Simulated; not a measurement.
# Ca2FeH6: one candidate structure, part 3 of 3

Where does Ca2FeH6 go from the start given, structure listed in a database for this formula (Fm-3m, No. 225)?

DFT PBE, scalar-relativistic, plane waves, PAW. The steps go on from the part before.

## Step 4: A further run, with the input changed

input.yaml reads:

```yaml
crystal:
  lattice:
    - [0.0, 3.5104496237, 3.5104496237]
    - [3.5104496237, 0.0, 3.5104496237]
    - [3.5104496237, 3.5104496237, 0.0]
  atoms:
    - { symbol: Ca, position: [0.25, 0.25, 0.25] }
    - { symbol: Ca, position: [0.75, 0.75, 0.75] }
    - { symbol: Fe, position: [0.0, 0.0, 0.0] }
    - { symbol: H, position: [0.7720318365, 0.2279681635, 0.2279681635] }
    - { symbol: H, position: [0.2279681635, 0.7720318365, 0.7720318365] }
    - { symbol: H, position: [0.2279681635, 0.7720318365, 0.2279681635] }
    - { symbol: H, position: [0.7720318365, 0.2279681635, 0.7720318365] }
    - { symbol: H, position: [0.2279681635, 0.2279681635, 0.7720318365] }
    - { symbol: H, position: [0.7720318365, 0.7720318365, 0.2279681635] }
basis:
  ecutwfc: 420
kpoints:
  mp_grid: { grid: [8, 8, 8] }
hamiltonian:
  xc: pbe
  hubbard: { sites: [{ species: Fe, l: d, u_eff: -5.0 }] }
scf:
  occupations: { method: gaussian, width: 0.02 }
  max_iter: 75
output:
  forces: true
  eigenvalues: true
  stress: true
```

Run with:

```
dft run input.yaml --threads 1 --pin off --max-ram 2560MiB --backend cpu --events-out ev --progress --plain --runs-dir out
```

What it wrote, cut to the lines that bear on the results:

```text
Warning: RAYON_NUM_THREADS=1 ignored (pool sized by the plan → 1); use --threads N
Ca: projections on atomic orbitals take those of the free atom [Ne] 3s2 3p6 4s2, of charge +0.00 (hamiltonian.pseudopotentials.projection_atoms); the dataset's partial waves leave at most 2.9e-7 of an orbital's norm unspanned inside its sphere
[...]
  atom   5  H      0.11512184    -0.00000000    -0.00000000
  atom   6  H     -0.00000000    -0.11512184     0.00000000
  atom   7  H      0.00000000     0.11512184    -0.00000000
  atom   8  H      0.00000000    -0.00000000    -0.11512184
[...]
--- Stress (GPa, compression-positive) ---
        0.557620      -0.000000      -0.000000
        0.000000       0.557620      -0.000000
        0.000000       0.000000       0.557620
  P = ⅓ Tr σ = 0.5576 GPa (5.576 kbar)
--- Band table (eV; the first three rows and the last of 29) ---
[...]
Occupation matrices written to <dir>
```

Wall time 11 s (1 thread of Arm Neoverse V1, shared host); peak memory 0.41 GiB.

## Step 5: Checking the result

This run ends as converged. That alone doesn't make the input a sound one.

In the input, hamiltonian.hubbard.sites is [{species: Fe, l: d, u_eff: -5.0}]. The U is negative: it rewards fractional occupations of the shell, where a positive U penalises them, and shifts its filled levels up and its empty ones down.

The way back: delete hamiltonian.hubbard.sites.

```
    run     ending                                                     energy change  pressure (GPa)  gap (eV)  force (eV/Å)  cycles  time
 step 3  converged                                                                 0             0.0      1.44          0.00       -  31 s
altered  converged  -432.7 meV/atom (Hubbard term changed: no physical gain or loss)             0.6      0.00          0.12      15  11 s
```

Changing the Hubbard U moves the energy by -432.7 meV/atom, and the pressure goes from 0.0 to 0.6 GPa, the gap on the mesh closes (it was 1.44 eV) and the largest force goes from 0.00 to 0.12 eV/Å. The U term adds an energy of its own, so the shift says nothing about which run is better.

## Step 6: Results

The summary covers parts 1 to 3. Changes of volume or cell count from the first structure of part 1.

Formation energies count from the elements, computed with the same settings in runs not shown here.

| quantity | value |
| --- | --- |
| cell (conventional) | a = 7.021 Å, b = 7.021 Å, c = 7.021 Å, α = 90.00°, β = 90.00°, γ = 90.00° |
| space group | Fm-3m (No. 225) |
| volume | 9.61 Å³/atom |
| gap on the mesh | 1.44 eV |
| formation energy from the elements | -0.544 eV/atom |

What this shows: The space group stayed Fm-3m, and from the first guess the volume went from 9.50 to 9.61 Å³/atom. With -0.54 eV/atom it lies under the elements, which doesn't yet make it stable against other compounds of them.
